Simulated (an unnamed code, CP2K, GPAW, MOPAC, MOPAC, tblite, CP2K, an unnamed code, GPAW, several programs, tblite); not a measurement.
**TlF from cheap methods to r2SCAN**

Aim: run TlF through methods of unlike cost and see what each gets.

Method: no spin polarisation, static lattice; gaps from single points on the cell relaxed beforehand with r²SCAN+rVV10, in MOPAC, tblite, CP2K, the unnamed code, GPAW (versions at each run).

## Step 1: Starting point

Symmetry: Pbcm, No. 57, orthorhombic system. Conventional cell: a = 6.050 Å, b = 5.379 Å, c = 5.022 Å, α = 90.00°, β = 90.00°, γ = 90.00°. Tl (site symmetry m) has 4 F at 2.43 to 2.66 Å in its first shell of neighbours. F (site symmetry m) has 4 Tl at 2.43 to 2.66 Å in its first shell of neighbours.

Structure file:

```cif
data_structure
_symmetry_space_group_name_H-M 'P 1'
_symmetry_Int_Tables_number 1
_cell_length_a 5.0225
_cell_length_b 5.3794
_cell_length_c 6.0498
_cell_angle_alpha 90.000
_cell_angle_beta 90.000
_cell_angle_gamma 90.000
_cell_volume 163.45
loop_
_atom_site_label
_atom_site_type_symbol
_atom_site_fract_x
_atom_site_fract_y
_atom_site_fract_z
_atom_site_occupancy
Tl1 Tl 0.75000 0.26320 0.54476 1
Tl2 Tl 0.25000 0.73680 0.54476 1
Tl3 Tl 0.75000 0.76320 0.02139 1
Tl4 Tl 0.25000 0.23680 0.02139 1
F1 F 0.75000 0.31868 0.14673 1
F2 F 0.25000 0.68132 0.14673 1
F3 F 0.75000 0.81868 0.41942 1
F4 F 0.25000 0.18132 0.41942 1
```

## Step 2: GFN1-xTB (tight binding, tblite 0.8.0)

Contents of run.py:

```python
import json
from ase import Atoms
from ase.build import make_supercell
from ase.units import Bohr, GPa, Hartree
from tblite.interface import Calculator

atoms = Atoms(['Tl', 'Tl', 'Tl', 'Tl', 'F', 'F', 'F', 'F'],
              cell=[[5.02246889, 0.0, 0.0], [0.0, 5.37941437, 0.0], [0.0, 0.0, 6.04977239]],
              scaled_positions=[[0.75, 0.26320173, 0.544763217], [0.25, 0.73679827, 0.544763217], [0.75, 0.76320173, 0.021386783], [0.25, 0.23679827, 0.021386783], [0.75, 0.31868421, 0.146729144], [0.25, 0.68131579, 0.146729144], [0.75, 0.81868421, 0.419420856], [0.25, 0.18131579, 0.419420856]],
              pbc=True)
cluster = make_supercell(atoms, [[0, 0, -2], [0, 2, 0], [2, 0, 0]])
calc = Calculator('GFN1-xTB', cluster.numbers, cluster.positions / Bohr, lattice=cluster.cell[:] / Bohr, periodic=cluster.pbc)
calc.set('temperature', 0.02 / Hartree)
calc.set('max-iter', 150)
res = calc.singlepoint()
levels = res.get('orbital-energies') * Hartree
nv = round(res.get('orbital-occupations').sum() / 2)
cells = len(cluster) // len(atoms)
out = {'energy_per_cell': res.get('energy') * Hartree / cells, 'homo': levels[nv - 1], 'lumo': levels[nv],
       'stress': (-res.get('virial') * Hartree / cluster.get_volume() / GPa).tolist(), 'charges': res.get('charges')[:len(atoms)].tolist(), 'electrons': 2 * nv / cells}
json.dump(out, open('results.json', 'w'))
for key, value in out.items():
    print(key, value)
```

Started as:

```console
> python run.py
```

The log of the run:

```text
------------------------------------------------------------
  cycle        total energy    energy error   density error
------------------------------------------------------------
      1     -196.5645099704  -1.9630125E+02   5.6031490E-01
      2     -161.5134913884   3.5051019E+01   8.6004797E-01
      3     -201.5316263089  -4.0018135E+01   3.2715182E-01
      4     -205.7015390107  -4.1699127E+00   4.4707462E-02
      5     -205.0286145279   6.7292448E-01   1.2656014E-01
      6     -205.7137360501  -6.8512152E-01   1.8549306E-02
      7     -205.7305960556  -1.6860006E-02   2.5407565E-03
      8     -205.7308726586  -2.7660296E-04   3.1401649E-04
      9     -205.7308776243  -4.9657103E-06   1.8813486E-05
     10     -205.7308776348  -1.0495683E-08   9.7670000E-07
------------------------------------------------------------

energy_per_cell -699.777791056474
homo -13.871653875309605
lumo -11.071169528315146
stress [[0.28374652570355013, -3.2719560482119527e-07, -1.6193581432693782e-16], [-3.27195604588008e-07, 0.42013440733220747, -1.875950539229897e-15], [-1.6729993445078692e-16, -1.843236164109343e-15, 3.1043450129834507]]
charges [0.354382030530088, 0.3543415008938223, 0.35427986425178914, 0.3543607502187377, -0.3543401881172217, -0.35433043483580073, -0.3543358960293599, -0.354357627884037]
electrons 40.0
```

Gap 2.80 eV; pressure 1.3 GPa. The 64 atoms of the cluster fold only a few k-points onto the zone centre, so gap and energy may not be converged in the cluster's size.

Further single points at scaled volumes (the reference cell, shape and fractional coordinates held; logs not shown):

```csv
volume (Å³/atom),"energy (meV/atom, from the lowest)"
17.98,91.4
19.21,25.9
20.43,0.0
21.66,3.6
22.88,29.1
```

A third-order Birch-Murnaghan fit gives V₀ = 20.86 Å³ an atom and B₀ = 59 GPa, with shape and fractional coordinates held.

## Step 3: GFN2-xTB (tight binding, tblite 0.8.0)

Contents of run.py:

```python
import json
from ase import Atoms
from ase.build import make_supercell
from ase.units import Bohr, GPa, Hartree
from tblite.interface import Calculator

atoms = Atoms(['Tl', 'Tl', 'Tl', 'Tl', 'F', 'F', 'F', 'F'],
              cell=[[5.02246889, 0.0, 0.0], [0.0, 5.37941437, 0.0], [0.0, 0.0, 6.04977239]],
              scaled_positions=[[0.75, 0.26320173, 0.544763217], [0.25, 0.73679827, 0.544763217], [0.75, 0.76320173, 0.021386783], [0.25, 0.23679827, 0.021386783], [0.75, 0.31868421, 0.146729144], [0.25, 0.68131579, 0.146729144], [0.75, 0.81868421, 0.419420856], [0.25, 0.18131579, 0.419420856]],
              pbc=True)
cluster = make_supercell(atoms, [[0, 0, -2], [0, 2, 0], [2, 0, 0]])
calc = Calculator('GFN2-xTB', cluster.numbers, cluster.positions / Bohr, lattice=cluster.cell[:] / Bohr, periodic=cluster.pbc)
calc.set('temperature', 0.02 / Hartree)
calc.set('max-iter', 150)
res = calc.singlepoint()
levels = res.get('orbital-energies') * Hartree
nv = round(res.get('orbital-occupations').sum() / 2)
cells = len(cluster) // len(atoms)
out = {'energy_per_cell': res.get('energy') * Hartree / cells, 'homo': levels[nv - 1], 'lumo': levels[nv],
       'stress': (-res.get('virial') * Hartree / cluster.get_volume() / GPa).tolist(), 'charges': res.get('charges')[:len(atoms)].tolist(), 'electrons': 2 * nv / cells}
json.dump(out, open('results.json', 'w'))
for key, value in out.items():
    print(key, value)
```

Started as:

```console
> python run.py
```

The log of the run:

```text
------------------------------------------------------------
  cycle        total energy    energy error   density error
------------------------------------------------------------
      1     -194.3570897968  -1.9443005E+02   2.1516416E-01
      2     -10.53952037899   1.8381757E+02   5.4681289E-01
      3     -193.4400290995  -1.8290051E+02   1.7631079E-01
      4     -203.4164250379  -9.9763959E+00   8.5154043E-02
      5     -203.6506899832  -2.3426495E-01   8.1562810E-02
      6     -205.9153382667  -2.2646483E+00   1.6244182E-02
      7     -206.0227609487  -1.0742268E-01   3.5041619E-03
      8     -206.0202486195   2.5123292E-03   3.6254889E-03
      9     -206.0231825925  -2.9339730E-03   4.0856313E-04
     10     -206.0232342458  -5.1653278E-05   1.4854874E-04
     11     -206.0232418090  -7.5631628E-06   7.3422314E-06
     12     -206.0232417964   1.2599685E-08   9.1521329E-06
------------------------------------------------------------

energy_per_cell -700.7722453140061
homo -13.777392087142038
lumo -8.688776726885106
stress [[1.566832842952013, 5.202460978268225e-08, 2.1877331416520857e-15], [5.2024609832601884e-08, -0.8101008037914464, -2.6945177205351564e-15], [2.1928013290824666e-15, -2.690629141905961e-15, 1.9907900791643993]]
charges [0.17640929906830727, 0.1763701831044845, 0.17631029259869035, 0.17637940036049904, -0.1763651492686924, -0.17635235639602875, -0.17636003363403452, -0.17639163634180632]
electrons 40.0
```

Gap 5.09 eV; pressure 0.9 GPa. The 64 atoms of the cluster fold only a few k-points onto the zone centre, so gap and energy may not be converged in the cluster's size.

Further single points at scaled volumes (the reference cell, shape and fractional coordinates held; logs not shown):

```csv
volume (Å³/atom),"energy (meV/atom, from the lowest)"
17.98,98.3
19.21,26.2
20.43,0.0
21.66,5.9
22.88,23.8
```

A third-order Birch-Murnaghan fit gives V₀ = 20.80 Å³ an atom and B₀ = 51 GPa, with shape and fractional coordinates held.

## Step 4: PBE/SZV (small basis, CP2K 2026.2)

A small atomic basis brings errors of its own in gap and pressure, and the grid adds noise to the pressure.

Contents of run.inp:

```
&GLOBAL
 PROJECT run
 RUN_TYPE ENERGY_FORCE
 PRINT_LEVEL LOW
&END GLOBAL
&FORCE_EVAL
 METHOD QS
 STRESS_TENSOR ANALYTICAL
 &DFT
  BASIS_SET_FILE_NAME BASIS_MOLOPT
  POTENTIAL_FILE_NAME GTH_POTENTIALS
  &QS
   EXTRAPOLATION USE_GUESS
  &END QS
  &MGRID
   CUTOFF 700
   REL_CUTOFF 50
  &END MGRID
  &XC
   &XC_FUNCTIONAL PBE
   &END XC_FUNCTIONAL
  &END XC
  &KPOINTS
   SCHEME MONKHORST-PACK 5 5 5
   SYMMETRY F
   FULL_GRID F
  &END KPOINTS
  &SCF
   ADDED_MOS 14
   EPS_SCF 1e-6
   MAX_SCF 80
   &DIAGONALIZATION
   &END DIAGONALIZATION
   &MIXING
    METHOD BROYDEN_MIXING
    ALPHA 0.3
   &END MIXING
   &SMEAR
    METHOD FERMI_DIRAC
    ELECTRONIC_TEMPERATURE [K] 232
   &END SMEAR
   &PRINT
    &ITERATION_INFO
    &END ITERATION_INFO
   &END PRINT
  &END SCF
  &PRINT
   &BAND_STRUCTURE
    FILE_NAME bands.bs
    ADDED_MOS 6
    &KPOINT_SET
     UNITS B_VECTOR
     SPECIAL_POINT 0.00000000 0.00000000 0.00000000
     NPOINTS 0
    &END KPOINT_SET
    &KPOINT_SET
     UNITS B_VECTOR
     SPECIAL_POINT 0.00000000 0.00000000 -0.50000000
     NPOINTS 0
    &END KPOINT_SET
    &KPOINT_SET
     UNITS B_VECTOR
     SPECIAL_POINT 0.00000000 0.50000000 -0.50000000
     NPOINTS 0
    &END KPOINT_SET
    &KPOINT_SET
     UNITS B_VECTOR
     SPECIAL_POINT 0.00000000 0.50000000 0.00000000
     NPOINTS 0
    &END KPOINT_SET
    &KPOINT_SET
     UNITS B_VECTOR
     SPECIAL_POINT 0.50000000 0.00000000 0.00000000
     NPOINTS 0
    &END KPOINT_SET
    &KPOINT_SET
     UNITS B_VECTOR
     SPECIAL_POINT 0.50000000 0.00000000 -0.50000000
     NPOINTS 0
    &END KPOINT_SET
    &KPOINT_SET
     UNITS B_VECTOR
     SPECIAL_POINT 0.50000000 0.50000000 -0.50000000
     NPOINTS 0
    &END KPOINT_SET
    &KPOINT_SET
     UNITS B_VECTOR
     SPECIAL_POINT 0.50000000 0.50000000 0.00000000
     NPOINTS 0
    &END KPOINT_SET
    &KPOINT_SET
     UNITS B_VECTOR
     SPECIAL_POINT 0.40104200 0.43229200 -0.50000000
     NPOINTS 0
    &END KPOINT_SET
    &KPOINT_SET
     UNITS B_VECTOR
     SPECIAL_POINT 0.35000000 0.50000000 -0.50000000
     NPOINTS 0
    &END KPOINT_SET
    &KPOINT_SET
     UNITS B_VECTOR
     SPECIAL_POINT 0.25000000 0.00000000 0.00000000
     NPOINTS 0
    &END KPOINT_SET
    &KPOINT_SET
     UNITS B_VECTOR
     SPECIAL_POINT 0.00000000 0.25000000 0.00000000
     NPOINTS 0
    &END KPOINT_SET
    &KPOINT_SET
     UNITS B_VECTOR
     SPECIAL_POINT 0.00000000 0.00000000 0.25000000
     NPOINTS 0
    &END KPOINT_SET
    &KPOINT_SET
     UNITS B_VECTOR
     SPECIAL_POINT 0.25000000 0.25000000 0.00000000
     NPOINTS 0
    &END KPOINT_SET
    &KPOINT_SET
     UNITS B_VECTOR
     SPECIAL_POINT 0.25000000 0.00000000 0.25000000
     NPOINTS 0
    &END KPOINT_SET
    &KPOINT_SET
     UNITS B_VECTOR
     SPECIAL_POINT 0.00000000 0.25000000 0.25000000
     NPOINTS 0
    &END KPOINT_SET
    &KPOINT_SET
     UNITS B_VECTOR
     SPECIAL_POINT 0.25000000 0.25000000 0.25000000
     NPOINTS 0
    &END KPOINT_SET
   &END BAND_STRUCTURE
  &END PRINT
 &END DFT
 &SUBSYS
  &CELL
   A 5.02246889 0.00000000 0.00000000
   B 0.00000000 5.37941437 0.00000000
   C 0.00000000 0.00000000 6.04977239
  &END CELL
  &COORD
   SCALED
   Tl 0.75000000 0.26320173 0.54476322
   Tl 0.25000000 0.73679827 0.54476322
   Tl 0.75000000 0.76320173 0.02138678
   Tl 0.25000000 0.23679827 0.02138678
   F 0.75000000 0.31868421 0.14672914
   F 0.25000000 0.68131579 0.14672914
   F 0.75000000 0.81868421 0.41942086
   F 0.25000000 0.18131579 0.41942086
  &END COORD
  &KIND Tl
   BASIS_SET SZV-MOLOPT-SR-GTH
   POTENTIAL GTH-PBE
  &END KIND
  &KIND F
   BASIS_SET SZV-MOLOPT-SR-GTH
   POTENTIAL GTH-PBE
  &END KIND
 &END SUBSYS
 &PRINT
  &STRESS_TENSOR
  &END STRESS_TENSOR
  &FORCES
  &END FORCES
 &END PRINT
&END FORCE_EVAL
```

Started as:

```console
> cp2k.psmp -i run.inp
```

The log of the run, cut to the lines that bear on the results:

```text
[...]
 CP2K| version string:                                       CP2K version 2026.2
[...]
                             - Atoms:                                          8
[...]
                             - Spherical basis functions:                     52
[...]
 Number of electrons:                                                         80
[...]
     1 NoMix/Diag. 0.30E+00     0.31137145      -296.4503405723 -2.96E+02
[...]
    14 Broy./Diag. 0.30E+00     0.00000044      -296.6670661025 -9.07E-06
  *** SCF run converged in    14 steps ***
[...]
  Overlap energy of the core charge distribution:               0.00000000000073
  Self energy of the core charge distribution:               -603.96987496061797
  Core Hamiltonian energy:                                    177.31378122725314
  Hartree energy:                                             175.66279015780000
  Exchange-correlation energy:                                -45.67376252694419
  Electronic entropic energy:                                  -0.00000000000000
  Fermi energy:                                                 0.21902540749860
  Total energy:                                              -296.66706610250833
  Total energy (extrapolated to T->0):                       -296.66706610250833
[...]
 ENERGY| Total FORCE_EVAL ( QS ) energy [hartree]           -296.667090124253093
 FORCES| Atomic forces [hartree/bohr]
 FORCES|   Atom     x               y               z               |f|
 FORCES|      1 -2.10465183E-07  3.06472690E-03  1.01562567E-02   1.06085862E-02
 FORCES|      2  2.09830246E-07 -3.06471334E-03  1.01562638E-02   1.06085891E-02
 FORCES|      3 -2.10543777E-07  3.06415910E-03 -1.01613228E-02   1.06132724E-02
 FORCES|      4  2.09863503E-07 -3.06415317E-03 -1.01613314E-02   1.06132790E-02
 FORCES|      5  1.54746679E-07  2.04455166E-04 -1.41500749E-03   1.42970211E-03
 FORCES|      6 -1.53326951E-07 -2.04463215E-04 -1.41500864E-03   1.42970440E-03
 FORCES|      7  1.54838386E-07  3.77596822E-04  4.59008265E-03   4.60558771E-03
 FORCES|      8 -1.52893442E-07 -3.77608160E-04  4.59008399E-03   4.60558997E-03
 FORCES| Sum     2.04946188E-09  9.37967481E-11  6.34001688E-03
 FORCES| Total atomic force                                       6.34001688E-03
[...]
```

Gap 2.63 eV; pressure 7.2 GPa.

Further single points at scaled volumes (the reference cell, shape and fractional coordinates held; logs not shown):

```csv
volume (Å³/atom),"energy (meV/atom, from the lowest)"
17.98,247.9
19.21,129.0
20.43,55.8
21.66,16.1
22.88,0.0
```

The lowest point lies at the end of the range, so no fit is made.

## Step 5: coarse PBE (low cutoff and mesh, the unnamed code)

Contents of input.yaml:

```yaml
crystal:
  lattice:
    - [5.0224688926, 0.0, 0.0]
    - [0.0, 5.3794143659, 0.0]
    - [0.0, 0.0, 6.0497723929]
  atoms:
    - { symbol: Tl, position: [0.75, 0.2632017303, 0.5447632175] }
    - { symbol: Tl, position: [0.25, 0.7367982697, 0.5447632175] }
    - { symbol: Tl, position: [0.75, 0.7632017303, 0.0213867825] }
    - { symbol: Tl, position: [0.25, 0.2367982697, 0.0213867825] }
    - { symbol: F, position: [0.75, 0.3186842101, 0.1467291442] }
    - { symbol: F, position: [0.25, 0.6813157899, 0.1467291442] }
    - { symbol: F, position: [0.75, 0.8186842101, 0.4194208558] }
    - { symbol: F, position: [0.25, 0.1813157899, 0.4194208558] }
kpoints:
  mp_grid: { grid: [2, 2, 2] }
  band_path:
    path:
      - [0.0, 0.0, 0.0]
      - [0.0, 0.0, -0.5]
      - [0.0, 0.5, -0.5]
      - [0.0, 0.5, 0.0]
      - [0.5, 0.0, 0.0]
      - [0.5, 0.0, -0.5]
      - [0.5, 0.5, -0.5]
      - [0.5, 0.5, 0.0]
      - [0.401042, 0.432292, -0.5]
      - [0.35, 0.5, -0.5]
    npoints: 1
hamiltonian:
  xc: pbe
scf:
  occupations: { method: fermi_dirac, width: 0.02 }
  n_extra_bands: 6
output:
  forces: true
  stress: true
  eigenvalues: true
basis:
  ecutwfc: 260
```

Started as:

```console
> dft run input.yaml --threads 2 --pin off --max-ram 3686MiB --backend cpu --events-out ev --progress --plain --runs-dir out
```

The log of the run, cut to the lines that bear on the results:

```text
Warning: basis.ecutwfc = 260 eV is below the records' recommended 420 eV, and the density's cutoff is lower with it unless basis.ecutrho_ratio is high enough to keep the records' density cutoff: compare with a run at a higher cutoff
Warning: RAYON_NUM_THREADS=2 ignored (pool sized by the plan → 2); use --threads N
scf.n_extra_bands = 6 over 40 filled bands (N_el = 80.0): the run solves 46 bands
[...]
Pseudopotentials: kind: paw
Pseudopotential: Tl, paw, valence charge 13, recommended cutoff 420 eV (normal), Tl.paw
Pseudopotential: F, paw, valence charge 7, recommended cutoff 420 eV (normal), F.paw
Functional definition: PBE
[...]
Crystal: 8 atoms, lattice volume = 163.452 Å³
Basis set: ecut = 260 eV, 1565 PW (Γ), exchange–correlation on 54×60×64 points (8 copies of the dense FFT grid, shifted against one another)
Bands: 46, of which v1, the nominal top of the filled ones, is band 40 counted from 1 (39 counted from 0)
Symmetry: 8 space group operations
[...]
SCF iter   8: F=-49001.875450 eV  HF=-49001.875450 eV  |F-HF|=4.42e-9  |Δ(HF+E_count)|=   9.40e-8  Δρ=1.71e-6  dr2=5.28e-9  ethr=1.25e-10  ⟨swp⟩=8.4  Hψ=1349  notcnv=0
[...]
NSCF: frozen V_eff on 10 k-points
SCF converged after 8 iterations
Free energy (F): -49001.875450 eV
[...]
E sigma→0 (E₀):  -49001.875450 eV
Fermi energy:    7.216289 eV
[...]
--- Forces (eV/Å), atoms counted from 1 ---
  atom   1  Tl    -0.00000000     0.20980816     0.31942916
  atom   2  Tl    -0.00000000    -0.20980816     0.31942916
  atom   3  Tl     0.00000000     0.20980816    -0.31942916
  atom   4  Tl     0.00000000    -0.20980816    -0.31942916
  atom   5  F      0.00000000    -0.16836254    -0.16013215
  atom   6  F      0.00000000     0.16836254    -0.16013215
  atom   7  F     -0.00000000    -0.16836254     0.16013215
  atom   8  F     -0.00000000     0.16836254     0.16013215
[...]
--- Stress (GPa, compression-positive) ---
        5.534301       0.000000      -0.000000
        0.000000       4.511663       0.000000
       -0.000000       0.000000       4.383996
  P = ⅓ Tr σ = 4.8100 GPa (48.100 kbar)
--- Band table (eV; the first three rows and the last of 8) ---
[...]
```

Wall time 1.6 s (2 threads of Arm Neoverse V2, shared host); peak memory 0.32 GiB.

Gap 2.81 eV; pressure 4.8 GPa.

Further single points at scaled volumes (the reference cell, shape and fractional coordinates held; logs not shown):

```
volume (Å³/atom)  energy (meV/atom, from the lowest)
           18.80                               111.6
           19.61                                89.1
           20.43                                71.3
           21.25                                 0.0
           22.07                                11.4
           22.88                                 1.8
```

No fit is made from these points.

## Step 6: GLLB-SC (model potential, GPAW 26.7.0)

GLLB-SC adds a derivative discontinuity to the Kohn-Sham gap; it has no energy to relax with.

Contents of run.py:

```python
import json
from ase import Atoms
from gpaw import GPAW, PW, FermiDirac

atoms = Atoms(['Tl', 'Tl', 'Tl', 'Tl', 'F', 'F', 'F', 'F'],
              cell=[[5.02246889, 0.0, 0.0], [0.0, 5.37941437, 0.0], [0.0, 0.0, 6.04977239]],
              scaled_positions=[[0.75, 0.26320173, 0.544763217], [0.25, 0.73679827, 0.544763217], [0.75, 0.76320173, 0.021386783], [0.25, 0.23679827, 0.021386783], [0.75, 0.31868421, 0.146729144], [0.25, 0.68131579, 0.146729144], [0.75, 0.81868421, 0.419420856], [0.25, 0.18131579, 0.419420856]],
              pbc=True)
calc = GPAW(mode=PW(400), xc='GLLBSC', kpts={'size': (4, 4, 4), 'gamma': True},
            occupations=FermiDirac(0.02), maxiter=100, legacy_gpaw=True, txt='gpaw.txt')
atoms.calc = calc
res = {'energy': atoms.get_potential_energy(force_consistent=True)}
res['electrons'] = calc.get_number_of_electrons()
res['k'] = calc.get_ibz_k_points().tolist()
res['levels'] = [calc.get_eigenvalues(kpt=i).tolist() for i in range(len(res['k']))]
points = [[0.0, 0.0, 0.0], [0.0, 0.0, -0.5], [0.0, 0.5, -0.5], [0.0, 0.5, 0.0], [0.5, 0.0, 0.0], [0.5, 0.0, -0.5], [0.5, 0.5, -0.5], [0.5, 0.5, 0.0], [0.401042, 0.432292, -0.5], [0.35, 0.5, -0.5]]
bands = calc.fixed_density(kpts=points, symmetry='off', nbands=round(res['electrons']) // 2 + 6, convergence={'bands': -2}, txt='bands.txt')
res['points'] = [bands.get_eigenvalues(kpt=i).tolist() for i in range(len(points))]
homo, lumo = bands.get_homo_lumo()
potential = calc.hamiltonian.xc.response.calculate_discontinuity_potential(homo, lumo)
res['discontinuity'] = bands.hamiltonian.xc.response.calculate_discontinuity(potential)
json.dump(res, open('results.json', 'w'))
print('free energy (eV):', round(res['energy'], 5))
```

Started as:

```console
> python run.py
```

The log of the run, cut to the lines that bear on the results:

```text
[...]
  mode: {ecut: 400.0,
[...]
    cutoffs:
[...]
  Cutoff energy: 400.000 eV
[...]
  Total Charge: 0.000000
[...]
Number of atoms: 8
[...]
Number of bands in calculation: 52
Number of valence electrons: 80
[...]
iter:   1   -42.740689
[...]
iter:  15   -26.401821c  -7.51c -4.27c
Converged after 15 iterations.
Dipole moment: (-0.000000, -0.000000, -11.502209) |e|*Ang
Energy contributions relative to reference atoms: (reference = -2210423.216768)
Kinetic:         -3.119279
Potential:       +9.847745
External:        +0.000000
XC:             -34.650410
Entropy (-ST):   -0.000000
Local:           +1.520122
SIC:             +0.000000
--------------------------
Free energy:    -26.401821
Extrapolated:   -26.401821
GLLBSC response reference energy: 1.03967 eV (from HOMO)
[...]
 Kpt  Band  Eigenvalues  Occupancy
  0    38      0.66566    2.00000
  0    39      0.69173    2.00000
  0    40      5.41757    0.00000
  0    41      5.45339    0.00000
  1    38      0.63397    2.00000
  1    39      0.83069    2.00000
  1    40      5.22174    0.00000
  1    41      5.71566    0.00000
Fermi level: 3.03567
Gap: 3.629 eV
Transition (v -> c):
  (s=0, k=6, n=39, [0.00, 0.50, 0.00]) -> (s=0, k=29, n=40, [0.50, 0.50, 0.50])
Direct/indirect transitions are different
Direct gap: 3.998 eV
Transition at: (s=0, k=20, n=39, [0.25, 0.50, 0.50])
free energy (eV): -26.40182
```

Kohn-Sham gap 3.38 eV; with the derivative discontinuity of 1.49 eV the gap is 4.86 eV.

(Part 1 of 2 ends here.)
